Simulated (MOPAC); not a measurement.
# Br2H2Si (dibromosilane) at PM6-D3

Aim: a structure relaxation of Br2H2Si (dibromosilane). 

Program for the calculation: MOPAC 23.2.5.

**Experimental background.**

NIST-JANAF tables quotes, for the gas at 298.15 K: heat of formation -45.5 kcal/mol.

How close the calculation comes is told at the end.

### Step 1. The molecule

Br2H2Si: 5 atoms, total charge 0, spin state singlet. SMILES: `Br[SiH2]Br`. The shape was changed from the relaxed one by the stated rule. The run starts from this shape.

Bond lengths: Br1–Si2 2.200 Å, Si2–Br3 2.195 Å, Si2–H4 1.442 Å, Si2–H5 1.460 Å. Angles: Br1–Si2–Br3 107.7°, Br1–Si2–H4 108.2°, Br1–Si2–H5 108.7°, Br3–Si2–H4 108.6°, Br3–Si2–H5 107.5°, H4–Si2–H5 115.9°.

### Step 2. A geometry optimisation at PM6-D3

br2h2si.mop

```
PM6-D3 BONDS GNORM=0.02 CYCLES=300 PRECISE EF DISP AUX(PRECISION=6) T=10M THREADS=1
PM6-D3 optimise

Br    -1.656345 +1    -1.210409 +1     0.344079 +1
Si     0.198255 +1    -0.062054 +1     0.060847 +1
Br    -0.312542 +1     1.775496 +1    -1.025214 +1
H      1.093021 +1    -0.844779 +1    -0.755954 +1
H      0.710326 +1     0.330276 +1     1.370232 +1
```

Started as:

```bash
$ mopac br2h2si.mop
```

br2h2si.out:

```text
MOPAC v23.2.5
PM6-D3 CALCULATION RESULTS

 *  PM6-D3     - CORRECT DISPERSION USING D3 METHOD
 *  PRECISE    - TIGHTER CRITERIA TO BE USED
 *  EF         - USE EF ROUTINE FOR MINIMUM SEARCH
 *  THREADS=1  - MULTI-THREADING NOT USED
 *  CYCLES=    - DO A MAXIMUM OF 300 STEPS
 *  GNORM      - EXIT WHEN GRADIENT NORM DROPS BELOW 0.020
 *  AUX        - OUTPUT AUXILIARY INFORMATION
 *  DISP       - PRINT DISPERSION AND HYDROGEN BOND ENERGIES
 *  BONDS      - FINAL BOND-ORDER MATRIX TO BE PRINTED
PM6-D3 BONDS GNORM=0.02 CYCLES=300 PRECISE EF DISP AUX(PRECISION=6) T=10M THREADS=1
 PM6-D3 optimise

   ATOM   CHEMICAL          X               Y               Z
  NUMBER   SYMBOL      (ANGSTROMS)     (ANGSTROMS)     (ANGSTROMS)

     1      Br         -1.65634500  *  -1.21040900  *   0.34407900  *
     2      Si          0.19825500  *  -0.06205400  *   0.06084700  *
     3      Br         -0.31254200  *   1.77549600  *  -1.02521400  *
     4       H          1.09302100  *  -0.84477900  *  -0.75595400  *
     5       H          0.71032600  *   0.33027600  *   1.37023200  *

          CARTESIAN COORDINATES

    NO.       ATOM           X           Y           Z

     1        Br         -1.6563     -1.2104      0.3441
     2        Si          0.1983     -0.0621      0.0608
     3        Br         -0.3125      1.7755     -1.0252
     4         H          1.0930     -0.8448     -0.7560
     5         H          0.7103      0.3303      1.3702

           Empirical Formula: H2 Br2 Si  =     5 atoms

      MOLECULAR POINT GROUP   :   C2v

      RHF CALCULATION, NO. OF DOUBLY OCCUPIED LEVELS = 10

          Geometry optimization using EF

          DIAGONAL MATRIX USED AS START HESSIAN

 CYCLE:     1 TIME:   0.012 TIME LEFT: 10.00M  GRAD.:    26.507 HEAT: -44.87192
 CYCLE:     2 TIME:   0.000 TIME LEFT: 10.00M  GRAD.:    12.412 HEAT: -45.35976
 CYCLE:     3 TIME:   0.004 TIME LEFT: 10.00M  GRAD.:    10.402 HEAT: -45.68043
 CYCLE:     4 TIME:   0.004 TIME LEFT: 10.00M  GRAD.:     9.700 HEAT: -45.86603
 CYCLE:     5 TIME:   0.008 TIME LEFT: 10.00M  GRAD.:     3.375 HEAT: -45.95152
 CYCLE:     6 TIME:   0.004 TIME LEFT: 10.00M  GRAD.:     3.078 HEAT: -45.96334
 CYCLE:     7 TIME:   0.004 TIME LEFT: 10.00M  GRAD.:     3.053 HEAT: -46.01287
 CYCLE:     8 TIME:   0.004 TIME LEFT: 10.00M  GRAD.:     1.906 HEAT: -46.02411
 CYCLE:     9 TIME:   0.004 TIME LEFT: 10.00M  GRAD.:     1.606 HEAT: -46.02960
 CYCLE:    10 TIME:   0.008 TIME LEFT: 10.00M  GRAD.:     1.603 HEAT: -46.03494
 CYCLE:    11 TIME:   0.004 TIME LEFT: 10.00M  GRAD.:     1.470 HEAT: -46.03979
 CYCLE:    12 TIME:   0.004 TIME LEFT: 10.00M  GRAD.:     0.821 HEAT: -46.04394
 CYCLE:    13 TIME:   0.004 TIME LEFT: 10.00M  GRAD.:     0.448 HEAT: -46.04495
 CYCLE:    14 TIME:   0.004 TIME LEFT: 10.00M  GRAD.:     0.351 HEAT: -46.04537
 CYCLE:    15 TIME:   0.008 TIME LEFT: 10.00M  GRAD.:     0.230 HEAT: -46.04549
 CYCLE:    16 TIME:   0.004 TIME LEFT: 10.00M  GRAD.:     0.140 HEAT: -46.04563
 CYCLE:    17 TIME:   0.004 TIME LEFT: 10.00M  GRAD.:     0.088 HEAT: -46.04570
 CYCLE:    18 TIME:   0.004 TIME LEFT: 10.00M  GRAD.:     0.036 HEAT: -46.04572
 CYCLE:    19 TIME:   0.004 TIME LEFT: 10.00M  GRAD.:     0.003 HEAT: -46.04573

     GRADIENT =  0.00256 IS LESS THAN CUTOFF =  0.02000

 -------------------------------------------------------------------------------
 PM6-D3 BONDS GNORM=0.02 CYCLES=300 PRECISE EF DISP AUX(PRECISION=6) T=10M THREADS=1
 PM6-D3 optimise

     GEOMETRY OPTIMISED USING EIGENVECTOR FOLLOWING (EF).
     SCF FIELD WAS ACHIEVED

                              PM6-D3 CALCULATION

          FINAL HEAT OF FORMATION =        -46.04573 KCAL/MOL =    -192.65533 KJ/MOL

          TOTAL ENERGY            =     -12874.98921 KCAL/MOL = ELECTRONIC ENERGY + CORE-CORE REPULSION
          ENERGY OF ATOMS         =      12830.47506 KCAL/MOL
                              SUM =        -44.51415 KCAL/MOL
          DISPERSION ENERGY       =         -1.53158 KCAL/MOL
                              SUM =        -46.04573 KCAL/MOL = FINAL HEAT OF FORMATION

          TOTAL ENERGY            =       -558.31237 EV
          ELECTRONIC ENERGY       =      -1170.20075 EV
          CORE-CORE REPULSION     =        611.88838 EV
          COSMO AREA              =        123.98 SQUARE ANGSTROMS
          COSMO VOLUME            =        115.06 CUBIC ANGSTROMS

          GRADIENT NORM           =          0.00256          =       0.00114 PER ATOM
          IONIZATION POTENTIAL    =         10.638521 EV
          HOMO LUMO ENERGIES (EV) =        -10.639 -1.238
          NO. OF FILLED LEVELS    =         10
          MOLECULAR WEIGHT        =        189.9093         POINT GROUP:  C2v

          MOLECULAR DIMENSIONS (Angstroms)

            Atom       Atom       Distance
           Br     3   Br     1     3.70071
            H     4    H     5     2.42109
            H     4   Br     1     2.02136

          SCF CALCULATIONS        =         20

          WALL-CLOCK TIME         =      0.102 SECONDS
          COMPUTATION TIME        =      0.078 SECONDS

   ATOM   CHEMICAL          X               Y               Z
  NUMBER   SYMBOL      (ANGSTROMS)     (ANGSTROMS)     (ANGSTROMS)

     1      Br         -1.65851843  *  -1.28055076  *   0.38235391  *
     2      Si          0.11851751  *  -0.03845866  *   0.03689138  *
     3      Br         -0.25916972  *   1.83271541  *  -1.04757123  *
     4       H          1.07815154  *  -0.83163353  *  -0.75088635  *
     5       H          0.69024648  *   0.30763439  *   1.34989253  *

                             CARTESIAN COORDINATES

   1   Br       -1.658518429    -1.280550764     0.382353912
   2   Si        0.118517509    -0.038458663     0.036891380
   3   Br       -0.259169719     1.832715407    -1.047571229
   4    H        1.078151536    -0.831633529    -0.750886347
   5    H        0.690246482     0.307634393     1.349892530

           Empirical Formula: H2 Br2 Si  =     5 atoms

      MOLECULAR POINT GROUP   :   C2v

                  EIGENVALUES
 -28.27230 -28.10691 -19.48344 -13.33486 -12.86426 -12.35146 -11.20514 -11.04170
 -10.85632 -10.63852  -1.23818  -0.86131   0.34814   0.38887   0.65676   0.73727
   1.38337   3.59842   3.97830 112.12340 112.48494 112.49413 113.63802 113.64429
 114.09239 114.10547 114.89540 114.98223 115.22038

              NET ATOMIC CHARGES AND DIPOLE CONTRIBUTIONS

  ATOM NO.   TYPE          CHARGE      No. of ELECS.   s-Pop       p-Pop       d-Pop
    1         Br          -0.213764        7.2138     1.95670     5.25334     0.00373
    2         Si           0.416506        3.5835     1.17247     1.72178     0.68924
    3         Br          -0.213765        7.2138     1.95670     5.25334     0.00373
    4          H           0.005511        0.9945     0.99449
    5          H           0.005512        0.9945     0.99449
 DIPOLE           X         Y         Z       TOTAL
 POINT-CHG.     2.253    -0.658     0.773     2.471
 HYBRID        -1.223     0.357    -0.419     1.341
 SUM            1.030    -0.301     0.353     1.129

          ATOMIC ORBITAL ELECTRON POPULATIONS

     Atom    s        px        py        pz      x^2-y^2     xz        z^2       yz        xy
    1 Br   1.95670   1.62685   1.73811   1.88838   0.00085   0.00062   0.00049   0.00035   0.00141
    2 Si   1.17247   0.53227   0.50927   0.68024   0.08891   0.17868   0.12554   0.12920   0.16692
    3 Br   1.95670   1.87385   1.57768   1.80181   0.00092   0.00026   0.00051   0.00129   0.00075
    4  H   0.99449
    5  H   0.99449

          BONDING CONTRIBUTION OF EACH M.O.

  0.3180  0.3407  1.4347  1.4521  1.1940  1.1825  0.2907  0.9736  0.4724  1.0219
 -1.6967 -0.8441 -0.5207 -0.4293 -0.2267 -0.5372 -0.8152 -1.7850 -1.8053 -0.0035
 -0.0016 -0.0058 -0.0010 -0.0006 -0.0007 -0.0007 -0.0033 -0.0008 -0.0022

            (VALENCIES)   BOND ORDERS

     1 Br     (1.234)     2 Si 1.153     3 Br 0.044     4  H 0.018     5  H 0.018

     2 Si     (4.212)     1 Br 1.153     3 Br 1.153     4  H 0.953     5  H 0.953

     3 Br     (1.234)     2 Si 1.153     1 Br 0.044     4  H 0.018     5  H 0.018

     4  H     (1.000)     2 Si 0.953     1 Br 0.018     3 Br 0.018     5  H 0.011

     5  H     (1.000)     2 Si 0.953     1 Br 0.018     3 Br 0.018     4  H 0.011

 *                    *
 * JOB ENDED NORMALLY *
 *                    *

 TOTAL JOB TIME:             0.10 SECONDS

 == MOPAC DONE ==
```

It took 0.12 s on 1 thread of Intel Xeon Platinum 8375C at 2.90GHz (Ice Lake), shared host.

The path in brief:

| step | energy from the first frame kept (eV) | largest force (eV/Å) |
| --- | --- | --- |
| 0 | 0.0000 | 0.9019 |
| 1 | -0.0212 | 0.3077 |
| 2 | -0.0351 | 0.2723 |
| 3 | -0.0431 | 0.2803 |
| 4 | -0.0468 | 0.0897 |
| 5 | -0.0473 | 0.0807 |
| 6 | -0.0495 | 0.0800 |
| 7 | -0.0500 | 0.0399 |
| 8 | -0.0502 | 0.0411 |
| 9 | -0.0504 | 0.0507 |
| 10 | -0.0506 | 0.0491 |
| 11 | -0.0508 | 0.0212 |
| 12 | -0.0509 | 0.0125 |
| 13 | -0.0509 | 0.0113 |
| 14 | -0.0509 | 0.0061 |
| 15 | -0.0509 | 0.0037 |
| 16 | -0.0509 | 0.0022 |
| 17 | -0.0509 | 0.0008 |
| 18 | -0.0509 | 0.0001 |

After the run. Bond lengths: Br1–Si2 2.195 Å, Si2–Br3 2.195 Å, Si2–H4 1.473 Å, Si2–H5 1.473 Å. Angles: Br1–Si2–Br3 114.9°, Br1–Si2–H4 107.9°, Br1–Si2–H5 107.9°, Br3–Si2–H4 107.9°, Br3–Si2–H5 107.9°, H4–Si2–H5 110.5°.

### Step 3. Results

Level: PM6-D3.

| quantity | value |
| --- | --- |
| total energy at the end | -20.51760 Eh |
| dipole moment | 1.13 D |
| HOMO energy | -10.64 eV |
| LUMO energy | -1.24 eV |
| HOMO–LUMO gap | 9.40 eV |
| dispersion energy | -6.41 kJ/mol |
| heat of formation | -46.0 kcal/mol |

What this shows: At the final geometry: Bond lengths: Br1–Si2 2.195 Å, Si2–Br3 2.195 Å, Si2–H4 1.473 Å, Si2–H5 1.473 Å. Angles: Br1–Si2–Br3 114.9°, Br1–Si2–H4 107.9°, Br1–Si2–H5 107.9°, Br3–Si2–H4 107.9°, Br3–Si2–H5 107.9°, H4–Si2–H5 110.5°. The optimisation took 18 steps and changed the energy by -0.051 eV. The measured heat of formation at 298 K is -45.5 kcal/mol (NIST-JANAF tables); the method is off by -0.5 kcal/mol.
